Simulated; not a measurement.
input.yaml

```yaml
crystal:
  lattice:
    - [5.351667, 0.0, 0.0]
    - [-2.675833, 9.883709, 0.0]
    - [0.0, 0.0, 16.043878]
  atoms:
    - { symbol: Ti, position: [0.0, 0.0, 0.06232907] }
    - { symbol: Ti, position: [0.65248579, 0.80497173, 0.18274435] }
    - { symbol: O, position: [0.90357632, 0.8071528, 0.0957403] }
    - { symbol: O, position: [0.55606222, 0.61212456, 0.21615557] }
    - { symbol: O, position: [0.74890935, 0.99781889, 0.14933312] }
    - { symbol: O, position: [0.36474742, 0.72949498, 0.1091947] }
    - { symbol: Ti, position: [0.26832386, 0.53664782, 0.14260592] }
    - { symbol: Ti, position: [0.38416193, 0.26832391, 0.1024675] }
    - { symbol: O, position: [0.17190029, 0.34380065, 0.17601715] }
    - { symbol: O, position: [0.28773836, 0.07547674, 0.13587872] }
    - { symbol: O, position: [0.48058549, 0.46117108, 0.06905627] }
    - { symbol: O, position: [0.63307139, 0.26614283, 0.18947155] }
    - { symbol: Ti, position: [0.53664782, 0.07329566, 0.22288277] }
    - { symbol: Ti, position: [0.18913361, 0.87826739, 0.34329805] }
    - { symbol: O, position: [0.44022415, 0.88044847, 0.256294] }
    - { symbol: O, position: [0.09271005, 0.68542022, 0.37670928] }
    - { symbol: O, position: [0.28555728, 0.07111458, 0.30988683] }
    - { symbol: O, position: [0.90139525, 0.80279065, 0.2697484] }
    - { symbol: Ti, position: [0.80497168, 0.60994348, 0.30315963] }
    - { symbol: Ti, position: [0.92080975, 0.34161957, 0.2630212] }
    - { symbol: O, position: [0.70854811, 0.41709631, 0.33657085] }
    - { symbol: O, position: [0.82438618, 0.14877241, 0.29643243] }
    - { symbol: O, position: [0.01723332, 0.53446674, 0.22960997] }
    - { symbol: O, position: [0.16971921, 0.33943849, 0.35002525] }
    - { symbol: B, position: [0.86874328, 0.57082001, 0.45462062] }
    - { symbol: H, position: [1.35580031, 0.54493407, 0.35738727] }
    - { symbol: H, position: [0.79179318, 0.6698484, 0.47821217] }
    - { symbol: H, position: [0.71917537, 0.46200534, 0.47821217] }
basis:
  ecutwfc: 420.0
kpoints:
  mp_grid: { grid: [3, 2, 1] }
hamiltonian:
  xc: pbe
  pseudopotentials: { kind: paw, paw: { folder: soft_1 } }
scf:
  occupations: { method: gaussian, width: 0.05 }
  lower_state_search: "off"
relax:
  f_tol: 0.03
  max_steps: 60
  adjacent_minimum: "off"
  constraints: [{ sites: [0, 2, 4, 5, 6, 7, 9, 10] }]
```

Run as:

```bash
$ dft run input.yaml --threads 4 --pin off --max-ram 10240MiB --backend cpu --events-out ev --progress --plain --runs-dir out
```

Hardware: 4 threads of Arm Neoverse V1, on a shared host.

Roughly how long does this run take, and how much memory?

8 min, with a peak of 2.2 GiB, for 34 ionic steps.
